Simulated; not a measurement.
# YAl2Pd5: from the listed structure to its properties, part 3 of 3

Aim: for YAl2Pd5, relax cell and atoms and compute bands, density of states and charges.

DFT LDA, scalar-relativistic, plane waves, PAW. The steps go on from the part before.

## (4) Electronic structure at the relaxed geometry

Contents of input.yaml:

```yaml
crystal:
  lattice:
    - [-2.0236786774, 2.0236786774, 7.3114299267]
    - [2.0236786774, -2.0236786774, 7.3114299267]
    - [2.0236786774, 2.0236786774, -7.3114299267]
  atoms:
    - { symbol: "Y", position: [0.0, 0.0, 0.0] }
    - { symbol: Al, position: [0.7469072799, 0.7469072799, 0.0] }
    - { symbol: Al, position: [0.2530927201, 0.2530927201, 0.0] }
    - { symbol: Pd, position: [0.5, 0.5, 0.0] }
    - { symbol: Pd, position: [0.856440612, 0.356440612, 0.5] }
    - { symbol: Pd, position: [0.356440612, 0.856440612, 0.5] }
    - { symbol: Pd, position: [0.143559388, 0.643559388, 0.5] }
    - { symbol: Pd, position: [0.643559388, 0.143559388, 0.5] }
basis:
  ecutwfc: 420
kpoints:
  mp_grid: { grid: [12, 12, 12] }
  band_path:
    path:
      - [[0.0, 0.0, 0.0], [0.0, 0.0, 0.5], [0.25, 0.25, 0.25], [0.0, 0.5, 0.0], [0.0, 0.0, 0.0], [0.5, 0.5, -0.5], [0.26915219, 0.73084781, -0.26915219]]
      - [[-0.26915219, 0.26915219, 0.26915219], [0.0, 0.0, 0.0]]
      - [[0.0, 0.0, 0.5], [-0.03830438, 0.03830438, 0.5]]
      - [[0.5, 0.5, -0.03830438], [0.5, 0.5, -0.5]]
    npoints: 14
hamiltonian:
  xc: lda
scf:
  occupations: { method: gaussian, width: 0.1 }
  n_extra_bands: 20
output:
  forces: true
  stress: true
  eigenvalues: true
  populations: true
  dos: { projected: true, de: 0.02, nscf_kmesh: { grid: [18, 18, 18] } }
  bader: true
  write_density: true
  write_potential: true
  elf: true
  volumetric_format: npy
```

On the command line:

```sh
$ dft run input.yaml --threads 2 --pin off --max-ram 5120MiB --backend cpu --events-out ev --progress --plain --runs-dir out
```

Log:

```text
Warning: RAYON_NUM_THREADS=2 ignored (pool sized by the plan → 2); use --threads N
basis.fft_grid_basis auto: the FFT boxes are laid along the combinations [[1, -1, 0], [0, 1, 0], [1, 0, 1]] of the cell's own vectors, 5.724, 7.852 and 4.047 Å long. The dense box has 40×54×30 points. Along the cell's own vectors, as sized, it would have 54×54×54, 2.43 times as many. Of the 16 symmetry operations that the crystal satisfies within crystal.symmetry.tolerance (time reversal apart; of a slab, those that keep its plane) the dense box along the cell's own vectors carries 16, and the one as laid loses 14 of those. basis.fft_grid_basis: typed keeps the cell's own vectors: state it where this run's energies or levels are differenced outside the engine with another run's, or held beside a run that keeps those vectors. Those combinations have planes normal to reciprocal vector 3, as the cell's own vectors have. Each planar average written beside output.write_density, output.write_potential has a row for each plane of the box: 30. The volumetric files lie along those combinations, not along the cell's own vectors: a cube or XSF file states them, and fields.json those of NumPy files.
scf.n_extra_bands = 20 over 54 filled bands (N_el = 107.0): the run solves 74 bands
Engine: dft, x86_64-unknown-linux-gnu
Pseudopotentials: kind: paw
Pseudopotential: Y, paw, valence charge 11, recommended cutoff 420 eV (normal), Y.paw
Pseudopotential: Al, paw, valence charge 3, recommended cutoff 420 eV (normal), Al.paw
Pseudopotential: Pd, paw, valence charge 18, recommended cutoff 420 eV (normal), Pd.paw
Functional definition: SPW92
  exchange = slater_x
  correlation = pw_c
Crystal: 8 atoms, lattice volume = 119.769 Å³
Basis set: ecut = 420 eV, 2357 PW (Γ), FFT grids on a1−a2, a2, a1+a3
Bands: 74, of which v1, the nominal top of the filled ones, is band 54 counted from 1 (53 counted from 0)
Symmetry: 16 space group operations
Space group: I4/mmm (ITA 139), of the structure as read, at distance tolerance 4.9e-5 Å
k-points: 163 of 1728
Non-local potential: Y, projectors of the file, l = 0: 3, l = 1: 2, l = 2: 2, l = 3: 1
Non-local potential: Al, projectors of the file, l = 0: 2, l = 1: 2, l = 2: 1
Non-local potential: Pd, projectors of the file, l = 0: 2, l = 1: 2, l = 2: 2, l = 3: 1
PAW form: soft (Blöchl's): semilocal exchange-correlation on the pseudo side does not see the compensation charge
PAW frozen core: Y, regenerated for the run's functional, and the local potential with it (the file was generated under x = pbe(κ = 0.804, μ = 0.2195149727645171), c = pbe(β = 0.06672455060314922))
PAW frozen core: Al, regenerated for the run's functional, and the local potential with it (the file was generated under x = pbe(κ = 0.804, μ = 0.2195149727645171), c = pbe(β = 0.06672455060314922))
PAW frozen core: Pd, regenerated for the run's functional, and the local potential with it (the file was generated under x = pbe(κ = 0.804, μ = 0.2195149727645171), c = pbe(β = 0.06672455060314922))
PAW one-centre angular grid: Y, 590 points (default); XC on 64 Gauss nodes
PAW one-centre angular grid: Al, 110 points (default); XC on 64 Gauss nodes
PAW one-centre angular grid: Pd, 590 points (default); XC on 64 Gauss nodes
Initial density: superposition of atomic densities (neutral atoms: chi_scale 0, normalization atom), corrected by the library's trained network
Initial wavefunctions: pseudopotential atomic-orbital guess
Functional: x = slater, c = lda
SCF iter   1: F=—  HF=-39002.147308 eV  |F-HF|=—  |Δ(HF+E_count)|=         —  Δρ=1.32e-2  dr2=3.15e-1  ethr=1.77e-3  ⟨swp⟩=5.2  Hψ=46625  notcnv=0  defer=767
preconditioner: auto → Kerker (q_TF=auto, 2.678 Å⁻¹)  [metal: Δε(μ)=0.007 eV  Ē_g=11.576 eV  σ=0.100 eV  W_gap=0.04  n_scr=42 (ndim 8)  ℏωp=27.4 eV  f_vac=0.000  D(μ)=1.77/eV (n_scr^D=10)]
SCF iter   2: F=—  HF=-39002.106210 eV  |F-HF|=—  |Δ(HF+E_count)|=   4.11e-2  Δρ=5.52e-3  dr2=8.29e-2  ethr=2.94e-4  ⟨swp⟩=1.0  Hψ=14018  notcnv=0  defer=1012
SCF iter   3: F=—  HF=-39002.093691 eV  |F-HF|=—  |Δ(HF+E_count)|=   1.25e-2  Δρ=1.22e-3  dr2=1.05e-2  ethr=7.75e-5  ⟨swp⟩=1.8  Hψ=10932  notcnv=0  defer=1012
SCF iter   4: F=—  HF=-39002.092085 eV  |F-HF|=—  |Δ(HF+E_count)|=   1.61e-3  Δρ=4.31e-4  dr2=6.92e-4  ethr=9.80e-6  ⟨swp⟩=2.0  Hψ=11794  notcnv=0  defer=1012
SCF iter   5: F=—  HF=-39002.091957 eV  |F-HF|=—  |Δ(HF+E_count)|=   1.28e-4  Δρ=8.79e-5  dr2=1.35e-5  ethr=6.47e-7  ⟨swp⟩=2.0  Hψ=13587  notcnv=0  defer=1012
SCF iter   6: F=—  HF=-39002.091953 eV  |F-HF|=—  |Δ(HF+E_count)|=   4.42e-6  Δρ=2.70e-5  dr2=1.33e-6  ethr=1.26e-8  ⟨swp⟩=2.0  Hψ=16010  notcnv=0  defer=1190
SCF iter   7: F=—  HF=-39002.091952 eV  |F-HF|=—  |Δ(HF+E_count)|=   2.92e-7  Δρ=1.08e-5  dr2=1.39e-7  ethr=1.24e-9  ⟨swp⟩=2.0  Hψ=15671  notcnv=0  defer=1190
SCF iter   8: F=-39002.091952 eV  HF=-39002.091952 eV  |F-HF|=6.39e-9  |Δ(HF+E_count)|=   4.18e-8  Δρ=2.18e-6  dr2=8.21e-9  ethr=9.35e-11  ⟨swp⟩=13.8  Hψ=82989  notcnv=0
SCF 1 converged in 8 iterations: F = -39002.091952 eV  dr2 = 8.21e-9
NSCF: frozen V_eff on 130 k-points
NSCF: frozen V_eff on 480 k-points
SCF converged after 8 iterations
Free energy (F): -39002.091952 eV
Harris-Foulkes:  -39002.091952 eV  (|F-HF|=6.39e-9)
Internal energy: -39002.083613 eV  (E = F + TS)
E sigma→0 (E₀):  -39002.087783 eV
Entropy (-TS):   -0.008339 eV (-1.042 meV/atom)
Fermi energy:    17.341446 eV
--- Per-component energies (eV) ---
  E_band       = -938.231584
  E_kinetic    = 2940.270094
  E_local      = -11380.649720  (includes V_loc(G=0)·N_el)
  E_nonlocal   = 1185.514246
  E_hartree    = 4685.897108
  E_xc         = -1099.517947
  E_vxc        = -1327.780119  (∫ρ·V_xc dr)
  E_paw        = -21726.374908  (= ΣΔE_a)
  E_vpaw       = -1727.380345  (= ΣTr[D̂ρ^β])
  E_aug_tail   = 0.000922  (compensation charges beyond the density's cutoff)
  E_ewald      = -13611.068095
  E_core_change = 3.844688  (= ΣΔE_core)
  E_smearing   = -0.008339  (= −TS)
  E_closure    = -0.000000  (closes the sum)
  Σ components = -39002.091952   (vs F -39002.091952, Δ=0.00e0)
--- Forces (eV/Å), atoms counted from 1 ---
  atom   1  Y     -0.00000000    -0.00000000     0.00000000
  atom   2  Al    -0.00000000    -0.00000000     0.00025041
  atom   3  Al     0.00000000     0.00000000    -0.00025041
  atom   4  Pd    -0.00000000     0.00000000     0.00000000
  atom   5  Pd     0.00000000     0.00000000     0.00151979
  atom   6  Pd     0.00000000     0.00000000     0.00151979
  atom   7  Pd    -0.00000000     0.00000000    -0.00151979
  atom   8  Pd     0.00000000    -0.00000000    -0.00151979
  max |Σ_I F_I| component: 3.04e-18 eV/Å
--- Stress (GPa, compression-positive) ---
        0.014241       0.000000       0.000000
        0.000000       0.014241       0.000000
        0.000000       0.000000      -0.020413
  P = ⅓ Tr σ = 0.0027 GPa (0.027 kbar)
--- Band table (eV; the first three rows and the last of 163) ---
  k-point 0: bands = ["-67.4701", "-67.4683", "-67.4481", "-67.4464", "-66.9232", "-33.3235", "-33.3235", "-33.3221", "-33.3221", "-33.3123", "-33.2836", "-33.2811", "-33.2521", "-33.1820", "-33.1820", "-33.1784", "-33.1784", "-32.7750", "-32.7750", "-32.6045", "-24.5149", "-4.7012", "-4.6324", "-4.6324", "7.5492", "11.0371", "11.3411", "11.5399", "11.7141", "11.7141", "11.9864", "12.1073", "12.4677", "12.5219", "12.5735", "13.4857", "13.4857", "13.5336", "13.9896", "14.1762", "14.1762", "14.2752", "14.2752", "14.8691", "14.8691", "15.2177", "15.2226", "15.3300", "15.4120", "15.9062", "16.2964", "16.3138", "18.1275", "18.1275", "20.2095", "20.3393", "20.3944", "20.3944", "20.5074", "20.6853", "20.9400", "22.4558", "22.4558", "22.8343", "25.1226", "25.1226", "25.3143", "25.6134", "25.6376", "26.7472", "26.7472", "27.7279", "27.9232", "28.0542"]
  k-point 1: bands = ["-67.4694", "-67.4675", "-67.4488", "-67.4471", "-66.9232", "-33.3250", "-33.3234", "-33.3141", "-33.3127", "-33.3114", "-33.2824", "-33.2820", "-33.2533", "-33.1917", "-33.1884", "-33.1808", "-33.1773", "-32.7752", "-32.7750", "-32.6044", "-24.5138", "-4.6997", "-4.6460", "-4.6391", "7.6760", "11.1417", "11.2441", "11.6359", "11.7825", "11.8926", "12.0670", "12.1848", "12.4985", "12.5911", "12.6708", "13.3532", "13.4285", "13.5657", "13.9765", "14.1193", "14.2085", "14.2788", "14.3281", "14.7763", "14.8005", "15.2154", "15.2470", "15.3133", "15.3187", "15.8073", "16.0522", "16.1471", "17.8591", "17.9958", "19.5794", "19.7046", "20.5371", "20.6160", "20.8304", "20.9974", "21.3466", "22.5161", "22.6239", "22.6478", "23.8209", "25.2885", "25.4284", "25.7835", "26.4785", "26.5153", "26.8208", "27.0661", "27.7878", "28.5152"]
  k-point 2: bands = ["-67.4673", "-67.4655", "-67.4508", "-67.4491", "-66.9232", "-33.3293", "-33.3272", "-33.3092", "-33.2888", "-33.2871", "-33.2845", "-33.2790", "-33.2566", "-33.2177", "-33.2154", "-33.1773", "-33.1740", "-32.7756", "-32.7750", "-32.6040", "-24.5110", "-4.6957", "-4.6780", "-4.6573", "8.0422", "10.9924", "11.5234", "11.9102", "11.9431", "12.2216", "12.2550", "12.3623", "12.5393", "12.8313", "12.9426", "12.9792", "13.2744", "13.7907", "13.9680", "14.1137", "14.2219", "14.2871", "14.3972", "14.5487", "14.6672", "15.0262", "15.0434", "15.1101", "15.2092", "15.5020", "15.8639", "15.9232", "17.3942", "17.7520", "18.6338", "19.0497", "20.2990", "20.6778", "20.6868", "21.3905", "21.9340", "22.3358", "22.3958", "23.2119", "23.5214", "25.6073", "25.7123", "25.8766", "26.1230", "26.2661", "27.0336", "27.2925", "27.6038", "27.9481"]
  k-point 162: bands = ["-67.4700", "-67.4684", "-67.4481", "-67.4464", "-66.9232", "-33.3248", "-33.3248", "-33.3208", "-33.3208", "-33.3152", "-33.2816", "-33.2804", "-33.2515", "-33.1805", "-33.1805", "-33.1799", "-33.1799", "-32.7750", "-32.7750", "-32.6047", "-24.5149", "-4.7018", "-4.6324", "-4.6324", "7.7214", "10.3693", "11.0563", "11.8904", "11.9790", "11.9790", "12.1863", "12.1932", "12.2866", "12.3028", "12.3927", "12.6900", "12.6900", "14.0350", "14.0728", "14.0728", "14.5640", "14.7792", "14.7792", "15.2336", "15.2624", "15.3565", "15.4004", "15.4004", "15.4006", "16.2959", "16.3143", "17.0402", "17.7191", "17.7191", "17.8045", "19.7224", "19.7224", "19.9026", "20.4678", "20.8506", "21.4801", "22.8748", "24.0957", "24.0957", "24.8248", "24.8248", "25.0034", "25.2596", "25.5023", "26.1782", "26.1782", "28.3646", "28.4746", "28.4746"]
--- Löwdin populations: 8 sites ---
  site symbol       q [e]
     0      Y     11.7280
     1     Al      3.7021
     2     Al      3.7021
     3     Pd     17.3480
     4     Pd     17.3542
     5     Pd     17.3542
     6     Pd     17.3542
     7     Pd     17.3542
  spilling = 0.010309 (of n_electrons = 107.000000)
--- Bader charges: 8 sites ---
  site symbol  charge [e]  shift [e]
     0      Y      1.6024     0.0000
     1     Al      1.8699     0.0002
     2     Al      1.8699     0.0002
     3     Pd     -0.5957     0.0000
     4     Pd     -1.1866     0.0001
     5     Pd     -1.1866     0.0001
     6     Pd     -1.1866     0.0001
     7     Pd     -1.1866     0.0001
  estimated error of the sums over rays = 4.6e-4 e
```

It took 2.7 min on 2 threads of Intel Xeon Platinum 8488C (Sapphire Rapids), shared host; peak memory 2.3 GiB.

By site:

| atom | Löwdin electrons | Bader charge (e) | Bader volume (Å³) |
| --- | --- | --- | --- |
| Y1 | 11.73 | +1.60 | 13.4 |
| Al2 | 3.70 | +1.87 | 5.8 |
| Al3 | 3.70 | +1.87 | 5.8 |
| Pd4 | 17.35 | -0.60 | 18.4 |
| Pd5 | 17.35 | -1.19 | 19.1 |
| Pd6 | 17.35 | -1.19 | 19.1 |
| Pd7 | 17.35 | -1.19 | 19.1 |
| Pd8 | 17.35 | -1.19 | 19.1 |

The Löwdin counts miss 1.10 of the 107 electrons, which the atomic orbitals do not span, so they are no charges.

From bands.tsv, the levels nearest the Fermi level at the path's corners, in eV from the Fermi level:

```tsv
point	band 51	band 52	band 53	band 54	band 55	band 56	band 57	band 58
Γ	-1.04	-1.03	0.79	0.79	2.87	3.00	3.05	3.05
X	-1.76	-1.42	-0.87	-0.76	-0.32	1.18	1.23	1.92
P	-1.76	-1.44	-1.17	-0.47	-0.47	1.20	1.20	2.09
N	-2.12	-1.59	-0.91	-0.42	1.67	1.85	2.26	2.86
Γ	-1.04	-1.03	0.79	0.79	2.87	3.00	3.05	3.05
M	-1.03	-0.30	0.38	0.38	0.46	2.38	2.38	2.56
S	-2.03	-1.59	-1.13	-0.09	1.85	1.94	1.94	2.89
S0	-2.03	-1.59	-1.13	-0.09	1.85	1.94	1.94	2.89
Γ	-1.04	-1.03	0.79	0.79	2.87	3.00	3.05	3.05
X	-1.76	-1.42	-0.87	-0.76	-0.32	1.18	1.23	1.92
R	-1.83	-1.41	-0.86	-0.70	-0.19	1.23	1.23	1.93
G	-1.83	-1.41	-0.86	-0.70	-0.19	1.23	1.23	1.93
M	-1.03	-0.30	0.38	0.38	0.46	2.38	2.38	2.56
```

States per cell in windows of 1 eV, from dos.tsv and pdos.tsv (zero at the Fermi level):

```csv
from,to,total,Y 4d,Al 3p,Pd 4d
-8,-7,1.31,0.02,0.38,0.42
-7,-6,1.82,0.02,0.46,0.93
-6,-5,5.48,0.18,1.16,3.79
-5,-4,13.57,0.58,0.56,11.68
-4,-3,12.98,0.31,0.42,11.88
-3,-2,14.28,0.51,0.51,12.69
-2,-1,5.39,0.27,0.46,4.20
-1,0,2.77,0.46,0.75,1.03
0,1,1.77,0.24,0.61,0.59
1,2,3.47,1.09,0.54,0.60
2,3,4.71,2.43,0.42,0.74
3,4,2.51,0.93,0.41,0.29
4,5,3.47,1.34,0.57,0.27
5,6,3.94,0.71,0.64,0.22
```

A further 49 or so states lie below the table's range.

The maps below are laid out on this run's own conventional cell (a, b, c = 4.047, 4.047, 14.623 Å).

Density in a lattice plane of the grid's cell (edges 4.05 and 14.62 Å, at 0.000 of the third edge), which holds Y and Al and Pd.

Ten even steps from '0' (0.06 e/Å³) to '9' (13.80 e/Å³):
```
100000
000300
002920
000100
000000
000100
003930
000300
200000
930003
200000
000300
003930
000100
000000
000100
002920
000300
100000
210001
```
Columns run along the first of these edges and rows up along the second, over one cell in 6 and 20 even steps from the bottom left corner. Atoms in the plane (fractional): Y at (0.00, 0.00), Al at (0.00, 0.75), Al at (0.00, 0.25), Pd at (0.00, 0.50), Pd at (0.50, 0.86), Pd at (0.50, 0.36), Pd at (0.50, 0.14), Pd at (0.50, 0.64).

ELF in the same plane.

Ten even steps from ' ' (0.09) to '@' (0.83):
```
@@==..::..==
  ..--++--..
--::++::++::
::++::==::++
  ..--..--..
  ++--==--++
::::++::++::
....--++--..
++::::::::::
..++::..::++
++::::::::::
....--++--..
::::++::++::
  ++--==--++
  ..--..--..
::++::==::++
--::++::++::
  ..--++--..
@@==..::..==
--@@  ..  @@
```
Columns run along the first of these edges and rows up along the second, over one cell in 6 and 20 even steps from the bottom left corner. Atoms in the plane (fractional): Y at (0.00, 0.00), Al at (0.00, 0.75), Al at (0.00, 0.25), Pd at (0.00, 0.50), Pd at (0.50, 0.86), Pd at (0.50, 0.36), Pd at (0.50, 0.14), Pd at (0.50, 0.64).

Both are smooth fields of the valence electrons: close to the nuclei they are not physical.

Outside the cores ELF peaks at 0.53 on the Al–Pd line, 1.0 Å from Al.

## (5) Summary of results

This closing draws on all 3 parts. Changes of volume or cell count from the first structure of part 1.

| quantity | value |
| --- | --- |
| relaxed cell (conventional) | a = 4.047 Å, b = 4.047 Å, c = 14.623 Å, α = 90.00°, β = 90.00°, γ = 90.00° |
| space group (0.01 Å) | I4/mmm (No. 139) |
| volume | 14.97 Å³/atom |
| formation energy (elements from runs with the same settings, not shown) | -0.98 eV/atom |
| gap | none (metal) |
| states at the Fermi level | 1.83 per eV per cell |
| Bader charges | Y +1.60, Al +1.87, Pd -1.19 to -0.60 e |

**Reading.** The cell shrank by 4.8 % in volume on relaxing. A measured lattice constant a of YAl2Pd5 is 4.1214 Å (powder; “Giant Uniaxial Anisotropy in the Magnetic and Transport Properties of CePd5Al2”, 2008, arxiv:0803.1078); the calculated 4.047 Å misses it by -1.8 %. Measured lattice constant c of YAl2Pd5: 14.822 Å (powder; “Giant Uniaxial Anisotropy in the Magnetic and Transport Properties of CePd5Al2”, 2008, arxiv:0803.1078). This calculation gives 14.623 Å (-1.3 %). That is the cell relaxed with LDA, without thermal expansion or zero-point motion. There is no gap at this level. Of the projected weight within 0.25 eV of the Fermi level, the largest part is Pd 4d (43 %) and Al 3p (33 %). Charge transfer between the atoms is strong (Bader charges up to 1.9 e).
